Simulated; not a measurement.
# Ru: single points about a listed cell

Aim: see how energy, forces, stress and gap of Ru answer to moves of single atoms, further strains and shifts, swapped elements, distortions that keep the symmetry, other functionals. Nothing is relaxed unless a step says so.

Method: DFT PBE, scalar-relativistic, plane waves, PAW.

1 further run of the same task is left out (set aside as unsound or not needed).

### Step 1. Starting point

The structure is hexagonal, space group P6_3/mmc (No. 194). The conventional cell has a = 2.706 Å, b = 2.706 Å, c = 4.282 Å, α = 90.00°, β = 90.00°, γ = 120.00°. Ru (site symmetry -6m2) is surrounded by 12 Ru at 2.65 to 2.71 Å.

Structure file:

```
Ru
1.0
     2.70580    0.00000    0.00000
    -1.35290    2.34329    0.00000
     0.00000    0.00000    4.28190
Ru
2
Cartesian
  0.0000 1.5622 1.0705
  1.3529 0.7811 3.2114
```

The structure comes from the Crystallography Open Database.

### Step 2. Another functional, on a distorted cell: r2SCAN

The change: strain xx, yy, zz, yz, xz, xy = +6.1, +6.1, +0.1, +0.0, +0.0, +0.0 %.

Contents of input.yaml:

```yaml
crystal:
  lattice:
    - [2.8696895999, 0.0, 0.0]
    - [-1.4348447999, 2.4852240945, 0.0]
    - [0.0, 0.0, 4.284340683]
  atoms:
    - { symbol: Ru, position: [0.3333333333, 0.6666666667, 0.25] }
    - { symbol: Ru, position: [0.6666666667, 0.3333333333, 0.75] }
basis:
  ecutwfc: 500
kpoints:
  mp_grid: { grid: [18, 18, 10] }
hamiltonian:
  xc: r2scan
scf:
  occupations: { method: gaussian, width: 0.1 }
output:
  forces: true
  stress: true
  eigenvalues: true
  populations: true
```

Output (excerpt; [...] marks lines left out):

```text
Warning: RAYON_NUM_THREADS=1 ignored (pool sized by the plan → 1); use --threads N
[...]
Pseudopotentials: kind: paw
Pseudopotential: Ru, paw, valence charge 16, recommended cutoff 500 eV (meta_gga), Ru.paw
Functional definition: r2SCAN
[...]
Crystal: 2 atoms, lattice volume = 30.555 Å³
Basis set: ecut = 500 eV, 783 PW (Γ), exchange–correlation on 96×96×128 points (64 copies of the dense FFT grid, shifted against one another)
Bands: 20, of which v1, the nominal top of the filled ones, is band 16 counted from 1 (15 counted from 0)
Symmetry: 24 space group operations
Space group: P63/mmc (ITA 194), of the structure as read, at distance tolerance 3.1e-5 Å
k-points: 222 of 3240
[...]
SCF iter   1: F=—  HF=-11780.949625 eV  |F-HF|=—  |Δ(HF+E_count)|=         —  Δρ=1.02e-2  dr2=1.01e-2  dr2_τ=1.63e-2  ethr=1.77e-3  ⟨swp⟩=4.8  Hψ=17476  notcnv=0
[...]
SCF iter   7: F=-11780.979738 eV  HF=-11780.979738 eV  |F-HF|=2.22e-10  |Δ(HF+E_count)|=   1.01e-7  Δρ=4.57e-6  dr2=5.51e-9  dr2_τ=2.07e-10  ethr=3.13e-10  ⟨swp⟩=6.1  Hψ=18532  notcnv=0
[...]
SCF converged after 7 iterations
Free energy (F): -11780.979738 eV
[...]
E sigma→0 (E₀):  -11780.974290 eV
Entropy (-TS):   -0.010896 eV (-5.448 meV/atom)
Fermi energy:    20.193940 eV
[...]
--- Forces (eV/Å), atoms counted from 1 ---
  atom   1  Ru     0.00000000     0.00000000     0.00000000
  atom   2  Ru     0.00000000    -0.00000000     0.00000000
[...]
--- Stress (GPa, compression-positive) ---
      -34.297860       0.000000       0.000000
       -0.000000     -34.297860       0.000000
        0.000000       0.000000     -20.414975
  P = ⅓ Tr σ = -29.6702 GPa (-296.702 kbar)
--- Band table (eV; the first three rows and the last of 222) ---
  k-point 0: bands = ["-54.9329", "-54.7630", "-24.5381", "-23.8520", "-23.8520", "-23.6817", "-23.6817", "-23.6006", "12.5706", "14.5816", "17.8754", "17.8754", "18.5490", "18.5490", "18.5556", "18.5673", "18.5673", "21.2085", "21.2085", "22.1001"]
[...]
--- Löwdin populations: 2 sites ---
  site symbol       q [e]
     0     Ru     15.9087
     1     Ru     15.9087
  spilling = 0.005708 (of n_electrons = 32.000000)
```

It took 43 s on 1 thread of an Arm CPU, shared host; peak memory 0.47 GiB.

Per atom:

| atom | Löwdin electrons |
| --- | --- |
| Ru1 | 15.91 |
| Ru2 | 15.91 |

The Löwdin counts miss 0.18 of the 32 electrons, which the atomic orbitals do not span, so they are no charges.

### Step 3. A change within the space group

Against the listed cell: strain xx, yy, zz, yz, xz, xy = -1.8, -1.8, -7.8, +0.0, +0.0, +0.0 %.

Contents of input.yaml:

```yaml
crystal:
  lattice:
    - [2.6573114101, 0.0, 0.0]
    - [-1.3286557051, 2.301299187, 0.0]
    - [0.0, 0.0, 3.948254352]
  atoms:
    - { symbol: Ru, position: [0.3333333333, 0.6666666667, 0.25] }
    - { symbol: Ru, position: [0.6666666667, 0.3333333333, 0.75] }
basis:
  ecutwfc: 420
kpoints:
  mp_grid: { grid: [18, 18, 10] }
hamiltonian:
  xc: pbe
scf:
  occupations: { method: gaussian, width: 0.1 }
output:
  forces: true
  stress: true
  eigenvalues: true
```

Output (excerpt; [...] marks lines left out):

```text
Warning: RAYON_NUM_THREADS=1 ignored (pool sized by the plan → 1); use --threads N
[...]
[... 1 set-up line as earlier in the session ...]
Pseudopotential: Ru, paw, valence charge 16, recommended cutoff 420 eV (normal), Ru.paw
Functional definition: PBE
[...]
Crystal: 2 atoms, lattice volume = 24.145 Å³
Basis set: ecut = 420 eV, 475 PW (Γ), exchange–correlation on 36×36×54 points (8 copies of the dense FFT grid, shifted against one another)
Bands: 20, of which v1, the nominal top of the filled ones, is band 16 counted from 1 (15 counted from 0)
[... 1 set-up line as earlier in the session ...]
Space group: P63/mmc (ITA 194), of the structure as read, at distance tolerance 2.9e-5 Å
k-points: 222 of 3240
[...]
SCF iter   1: F=—  HF=-11756.710359 eV  |F-HF|=—  |Δ(HF+E_count)|=         —  Δρ=8.32e-3  dr2=4.76e-3  ethr=1.77e-3  ⟨swp⟩=5.0  Hψ=17448  notcnv=0
[...]
SCF iter   6: F=-11756.711657 eV  HF=-11756.711657 eV  |F-HF|=2.82e-10  |Δ(HF+E_count)|=   1.65e-8  Δρ=4.77e-6  dr2=9.75e-10  ethr=1.44e-10  ⟨swp⟩=2.9  Hψ=17134  notcnv=0
[...]
SCF converged after 6 iterations
Free energy (F): -11756.711657 eV
[...]
E sigma→0 (E₀):  -11756.707819 eV
Entropy (-TS):   -0.007676 eV (-3.838 meV/atom)
Fermi energy:    27.146320 eV
[...]
--- Forces (eV/Å), atoms counted from 1 ---
  atom   1  Ru    -0.00000000    -0.00000000     0.00000000
  atom   2  Ru     0.00000000     0.00000000    -0.00000000
[...]
--- Stress (GPa, compression-positive) ---
       44.818947      -0.000000       0.000000
        0.000000      44.818947      -0.000000
        0.000000      -0.000000      87.952498
  P = ⅓ Tr σ = 59.1968 GPa (591.968 kbar)
--- Band table (eV; the first three rows and the last of 222) ---
  k-point 0: bands = ["-46.3212", "-45.9078", "-17.1640", "-15.7943", "-15.7943", "-15.4624", "-15.4624", "-15.2908", "18.4607", "19.7817", "23.9003", "23.9003", "24.8866", "24.8866", "24.9124", "24.9124", "24.9205", "28.4942", "28.4942", "29.4542"]
[...]
```

Wall time 11 s (1 thread of an Arm CPU, shared host); peak memory 0.36 GiB.

### Step 4. A distortion that keeps the symmetry

The change: strain xx, yy, zz, yz, xz, xy = +3.8, +3.8, -5.2, +0.0, +0.0, +0.0 %.

input.yaml, as its differences from that of step 3:

```diff
@@ -2,5 +2,5 @@
   lattice:
-    - [2.6573114101, 0.0, 0.0]
-    - [-1.3286557051, 2.301299187, 0.0]
-    - [0.0, 0.0, 3.948254352]
+    - [2.8092961587, 0.0, 0.0]
+    - [-1.4046480794, 2.4329218403, 0.0]
+    - [0.0, 0.0, 4.060311675]
   atoms:
```

Output (excerpt; [...] marks lines left out):

```text
Warning: RAYON_NUM_THREADS=1 ignored (pool sized by the plan → 1); use --threads N
[...]
[... 3 set-up lines as earlier in the session ...]
[...]
Crystal: 2 atoms, lattice volume = 27.751 Å³
Basis set: ecut = 420 eV, 565 PW (Γ), exchange–correlation on 40×40×60 points (8 copies of the dense FFT grid, shifted against one another)
Bands: 20, of which v1, the nominal top of the filled ones, is band 16 counted from 1 (15 counted from 0)
[... 1 set-up line as earlier in the session ...]
Space group: P63/mmc (ITA 194), of the structure as read, at distance tolerance 3.0e-5 Å
k-points: 222 of 3240
[...]
SCF iter   1: F=—  HF=-11757.190102 eV  |F-HF|=—  |Δ(HF+E_count)|=         —  Δρ=7.75e-3  dr2=3.73e-3  ethr=1.77e-3  ⟨swp⟩=5.0  Hψ=17156  notcnv=0
[...]
SCF iter   6: F=-11757.194007 eV  HF=-11757.194007 eV  |F-HF|=4.44e-10  |Δ(HF+E_count)|=   5.11e-9  Δρ=5.36e-6  dr2=2.28e-9  ethr=1.70e-10  ⟨swp⟩=2.6  Hψ=17026  notcnv=0
[...]
SCF converged after 6 iterations
Free energy (F): -11757.194007 eV
[...]
E sigma→0 (E₀):  -11757.189037 eV
Entropy (-TS):   -0.009939 eV (-4.969 meV/atom)
Fermi energy:    22.953910 eV
[...]
--- Forces (eV/Å), atoms counted from 1 ---
  atom   1  Ru    -0.00000000     0.00000000    -0.00000000
  atom   2  Ru     0.00000000    -0.00000000     0.00000000
[...]
--- Stress (GPa, compression-positive) ---
      -10.364086       0.000000       0.000000
        0.000000     -10.364086       0.000000
        0.000000       0.000000      24.853021
  P = ⅓ Tr σ = 1.3749 GPa (13.749 kbar)
--- Band table (eV; the first three rows and the last of 222) ---
  k-point 0: bands = ["-50.1920", "-49.9329", "-20.7540", "-19.8698", "-19.8698", "-19.6202", "-19.6202", "-19.4895", "15.0661", "16.7614", "20.2860", "20.2860", "20.9019", "20.9019", "21.1585", "21.1585", "21.3912", "24.0637", "24.0637", "25.2803"]
[...]
```

Run time: 13 s. Hardware: 1 thread of an Arm CPU, shared host; peak memory 0.37 GiB.

### Step 5. A distortion of lower symmetry

The change: strain xx, yy, zz, yz, xz, xy = +1.9, +2.2, +0.5, +0.0, +0.0, -0.1 %; atoms moved by 0.15 Å root mean square, at most 0.15 Å.

Contents of input.yaml:

```yaml
crystal:
  lattice:
    - [2.7568036516, -0.0037881191, 0.0]
    - [-1.3816824332, 2.3962453306, 0.0]
    - [0.0, 0.0, 4.304679708]
  atoms:
    - { symbol: Ru, position: [0.3357779782, 0.612492947, 0.25] }
    - { symbol: Ru, position: [0.6642220218, 0.387507053, 0.75] }
basis:
  ecutwfc: 420
kpoints:
  mp_grid: { grid: [16, 16, 8] }
hamiltonian:
  xc: pbe
scf:
  occupations: { method: gaussian, width: 0.1 }
output:
  forces: true
  stress: true
  eigenvalues: true
```

Output (excerpt; [...] marks lines left out):

```text
Warning: RAYON_NUM_THREADS=1 ignored (pool sized by the plan → 1); use --threads N
[...]
[... 3 set-up lines as earlier in the session ...]
[...]
Crystal: 2 atoms, lattice volume = 28.414 Å³
Basis set: ecut = 420 eV, 563 PW (Γ), exchange–correlation on 40×40×60 points (8 copies of the dense FFT grid, shifted against one another)
Bands: 20, of which v1, the nominal top of the filled ones, is band 16 counted from 1 (15 counted from 0)
Symmetry: 4 space group operations
Space group: P21/m (ITA 11), of the structure as read, at distance tolerance 3.1e-5 Å
k-points: 650 of 2048
[...]
SCF iter   1: F=—  HF=-11757.056665 eV  |F-HF|=—  |Δ(HF+E_count)|=         —  Δρ=6.77e-3  dr2=2.90e-3  ethr=1.77e-3  ⟨swp⟩=5.0  Hψ=50173  notcnv=0
[...]
SCF iter   6: F=-11757.059614 eV  HF=-11757.059614 eV  |F-HF|=4.44e-9  |Δ(HF+E_count)|=   1.83e-8  Δρ=5.31e-6  dr2=5.89e-9  ethr=2.14e-10  ⟨swp⟩=2.4  Hψ=50534  notcnv=0
[...]
SCF converged after 6 iterations
Free energy (F): -11757.059614 eV
[...]
E sigma→0 (E₀):  -11757.054492 eV
Entropy (-TS):   -0.010244 eV (-5.122 meV/atom)
Fermi energy:    22.300206 eV
[...]
--- Forces (eV/Å), atoms counted from 1 ---
  atom   1  Ru    -0.80607154     1.65418028     0.00000000
  atom   2  Ru     0.80607154    -1.65418028     0.00000000
[...]
--- Stress (GPa, compression-positive) ---
       -4.578410      -1.289631       0.000000
       -1.289631     -12.476698       0.000000
        0.000000       0.000000       2.466333
  P = ⅓ Tr σ = -4.8629 GPa (-48.629 kbar)
--- Band table (eV; the first three rows and the last of 650) ---
  k-point 0: bands = ["-50.7844", "-50.5847", "-21.2792", "-20.4756", "-20.2969", "-20.2735", "-20.2155", "-20.1528", "14.5418", "16.4160", "19.4154", "19.7327", "20.1105", "20.1779", "20.4490", "21.0087", "21.8715", "22.3057", "23.6722", "24.1253"]
[...]
```

Wall time 38 s (1 thread of an Arm CPU, shared host); peak memory 0.54 GiB.

### Step 6. One element swapped, cell strained: Ru → Nb, first probe

What differs from the listed cell: Nb takes all sites of Ru, and lengths are scaled by 1.074 as a first guess of the size; strain xx, yy, zz, yz, xz, xy = -3.5, -3.5, -3.5, +0.0, +0.0, +0.0 %.

Contents of input.yaml:

```yaml
crystal:
  lattice:
    - [2.8045656061, 0.0, 0.0]
    - [-1.402282803, 2.4288250615, 0.0]
    - [0.0, 0.0, 4.4381966234]
  atoms:
    - { symbol: Nb, position: [0.3333333333, 0.6666666667, 0.25] }
    - { symbol: Nb, position: [0.6666666667, 0.3333333333, 0.75] }
basis:
  ecutwfc: 420
kpoints:
  mp_grid: { grid: [9, 9, 4] }
hamiltonian:
  xc: pbe
scf:
  occupations: { method: gaussian, width: 0.1 }
output:
  forces: true
  stress: true
  eigenvalues: true
```

Output (excerpt; [...] marks lines left out):

```text
[...]
SCF converged after 6 iterations
Free energy (F): -9102.891933 eV
[...]
E sigma→0 (E₀):  -9102.886663 eV
Entropy (-TS):   -0.010539 eV (-5.270 meV/atom)
Fermi energy:    22.137852 eV
[...]
--- Forces (eV/Å), atoms counted from 1 ---
  atom   1  Nb     0.00000000    -0.00000000     0.00000000
  atom   2  Nb    -0.00000000     0.00000000    -0.00000000
[...]
--- Stress (GPa, compression-positive) ---
       45.995178      -0.000000       0.000000
       -0.000000      45.995178      -0.000000
        0.000000      -0.000000      59.040461
  P = ⅓ Tr σ = 50.3436 GPa (503.436 kbar)
--- Band table (eV; the first three rows and the last of 36) ---
  k-point 0: bands = ["-32.4870", "-31.9734", "-9.6588", "-7.6896", "-7.6896", "-7.3527", "-7.3527", "-7.2162", "15.6066", "17.3359", "21.9728", "21.9728", "22.3422", "23.0054", "23.0054", "23.8033", "23.8033"]
[...]
```

Run time: 3 s. Hardware: 1 thread of an Arm CPU, shared host; peak memory 0.28 GiB.

### Step 7. Substitution of an element, cell strained: Ru → Nb

input.yaml, as its differences from that of step 6:

```diff
@@ -11,3 +11,3 @@
 kpoints:
-  mp_grid: { grid: [9, 9, 4] }
+  mp_grid: { grid: [18, 18, 10] }
 hamiltonian:
```

Output (excerpt; [...] marks lines left out):

```text
Warning: RAYON_NUM_THREADS=1 ignored (pool sized by the plan → 1); use --threads N
[...]
[... 1 set-up line as earlier in the session ...]
Pseudopotential: Nb, paw, valence charge 13, recommended cutoff 420 eV (normal), Nb.paw
[... 1 set-up line as earlier in the session ...]
[...]
Crystal: 2 atoms, lattice volume = 30.232 Å³
Basis set: ecut = 420 eV, 591 PW (Γ), exchange–correlation on 40×40×60 points (8 copies of the dense FFT grid, shifted against one another)
Bands: 17, of which v1, the nominal top of the filled ones, is band 13 counted from 1 (12 counted from 0)
[... 2 set-up lines as earlier in the session ...]
k-points: 222 of 3240
[...]
SCF iter   1: F=—  HF=-9102.891012 eV  |F-HF|=—  |Δ(HF+E_count)|=         —  Δρ=5.37e-3  dr2=5.97e-3  ethr=1.77e-3  ⟨swp⟩=5.0  Hψ=16670  notcnv=0
[...]
SCF iter   6: F=-9102.888660 eV  HF=-9102.888660 eV  |F-HF|=1.90e-9  |Δ(HF+E_count)|=   4.53e-8  Δρ=4.52e-6  dr2=2.94e-9  ethr=3.85e-10  ⟨swp⟩=4.3  Hψ=11951  notcnv=0
[...]
SCF converged after 6 iterations
Free energy (F): -9102.888660 eV
[...]
E sigma→0 (E₀):  -9102.883475 eV
Entropy (-TS):   -0.010369 eV (-5.185 meV/atom)
Fermi energy:    22.141883 eV
[...]
--- Forces (eV/Å), atoms counted from 1 ---
  atom   1  Nb     0.00000000    -0.00000000     0.00000000
  atom   2  Nb    -0.00000000     0.00000000    -0.00000000
[...]
--- Stress (GPa, compression-positive) ---
       46.255896      -0.000000       0.000000
       -0.000000      46.255896      -0.000000
        0.000000      -0.000000      57.604868
  P = ⅓ Tr σ = 50.0389 GPa (500.389 kbar)
--- Band table (eV; the first three rows and the last of 222) ---
  k-point 0: bands = ["-32.4837", "-31.9704", "-9.6466", "-7.6914", "-7.6914", "-7.3546", "-7.3546", "-7.2033", "15.6070", "17.3335", "21.9680", "21.9680", "22.3477", "22.9998", "22.9998", "23.8099", "23.8099"]
[...]
```

Wall time 13 s (1 thread of an Arm CPU, shared host); peak memory 0.37 GiB.

### Step 8. One atom moved

The change: atom 1 (Ru) moved by 0.38 Å.

Contents of input.yaml:

```yaml
crystal:
  lattice:
    - [2.7057993342, 0.0, 0.0]
    - [-1.3528996671, 2.343290961, 0.0]
    - [0.0, 0.0, 4.2819]
  atoms:
    - { symbol: Ru, position: [0.3333333333, 0.6666666667, 0.3375779444] }
    - { symbol: Ru, position: [0.6666666667, 0.3333333333, 0.75] }
basis:
  ecutwfc: 420
kpoints:
  mp_grid: { grid: [15, 15, 8] }
hamiltonian:
  xc: pbe
scf:
  occupations: { method: gaussian, width: 0.1 }
output:
  forces: true
  stress: true
  eigenvalues: true
```

Output (excerpt; [...] marks lines left out):

```text
Warning: RAYON_NUM_THREADS=1 ignored (pool sized by the plan → 1); use --threads N
[...]
[... 3 set-up lines as earlier in the session ...]
[...]
Crystal: 2 atoms, lattice volume = 27.149 Å³
Basis set: ecut = 420 eV, 537 PW (Γ), exchange–correlation on 40×40×60 points (8 copies of the dense FFT grid, shifted against one another)
Bands: 20, of which v1, the nominal top of the filled ones, is band 16 counted from 1 (15 counted from 0)
Symmetry: 12 space group operations
Space group: P-3m1 (ITA 164), of the structure as read, at distance tolerance 3.0e-5 Å
k-points: 192 of 1800
[...]
SCF iter   1: F=—  HF=-11756.316980 eV  |F-HF|=—  |Δ(HF+E_count)|=         —  Δρ=8.71e-3  dr2=5.28e-3  ethr=1.77e-3  ⟨swp⟩=5.0  Hψ=15479  notcnv=0
[...]
SCF iter   7: F=-11756.318462 eV  HF=-11756.318462 eV  |F-HF|=1.26e-8  |Δ(HF+E_count)|=   1.35e-7  Δρ=7.60e-6  dr2=1.68e-8  ethr=3.13e-10  ⟨swp⟩=5.8  Hψ=14528  notcnv=0
[...]
SCF converged after 7 iterations
Free energy (F): -11756.318462 eV
[...]
E sigma→0 (E₀):  -11756.312222 eV
Entropy (-TS):   -0.012481 eV (-6.241 meV/atom)
Fermi energy:    23.724857 eV
[...]
--- Forces (eV/Å), atoms counted from 1 ---
  atom   1  Ru    -0.00000000    -0.00000000    -6.62060160
  atom   2  Ru     0.00000000     0.00000000     6.62060160
[...]
--- Stress (GPa, compression-positive) ---
       20.122802       0.000000      -0.000000
        0.000000      20.122802       0.000000
       -0.000000       0.000000      53.683341
  P = ⅓ Tr σ = 31.3096 GPa (313.096 kbar)
--- Band table (eV; the first three rows and the last of 192) ---
  k-point 0: bands = ["-49.7257", "-49.3022", "-20.3537", "-19.3013", "-19.3013", "-18.9280", "-18.9280", "-18.7956", "15.6706", "16.7999", "20.3073", "20.3073", "20.3867", "20.3867", "21.2653", "22.9397", "22.9397", "25.2827", "25.2827", "25.8589"]
[...]
```

Wall time 10 s (1 thread of an Arm CPU, shared host); peak memory 0.36 GiB.

Sizes of the forces (eV/Å): Ru1 6.62, Ru2 6.62.

### Step 9. Summary of results

| step | case | energy (meV/atom) | pressure (GPa) | largest force (eV/Å) | gap on the mesh (eV) |
| --- | --- | --- | --- | --- | --- |
| 2 | another functional, on a distorted cell: r2SCAN | n/a | -29.7 | 0.00 | 0.00 |
| 3 | a change within the space group | +0.0 | 59.2 | 0.00 | 0.00 |
| 4 | a distortion that keeps the symmetry | -240.6 | 1.4 | 0.00 | 0.00 |
| 5 | a distortion of lower symmetry | -173.3* | -4.9 | 1.84 | 0.00 |
| 7 | substitution of an element, cell strained: Ru → Nb | n/a | 50.0 | 0.00 | 0.00 |
| 8 | one atom moved | +197.8* | 31.3 | 6.62 | 0.00 |

Energies are counted from step 3, with the smearing taken to zero; a star marks another k mesh, which can shift energies by itself, so starred rows don't rank against the others. Other atoms or functionals have another zero of energy (n/a). A gap of 0.00 means none on the mesh at this level.

**Reading.** Among the distorted cells of the listed formula and level the largest force, 6.62 eV/Å, comes in step 8, shared by 2 atoms. The pressure is 59.2 GPa in the smallest cell and -4.9 GPa in the largest; between them shape and moved atoms count too. The distorted cells of the listed formula and level show no gap on the mesh.
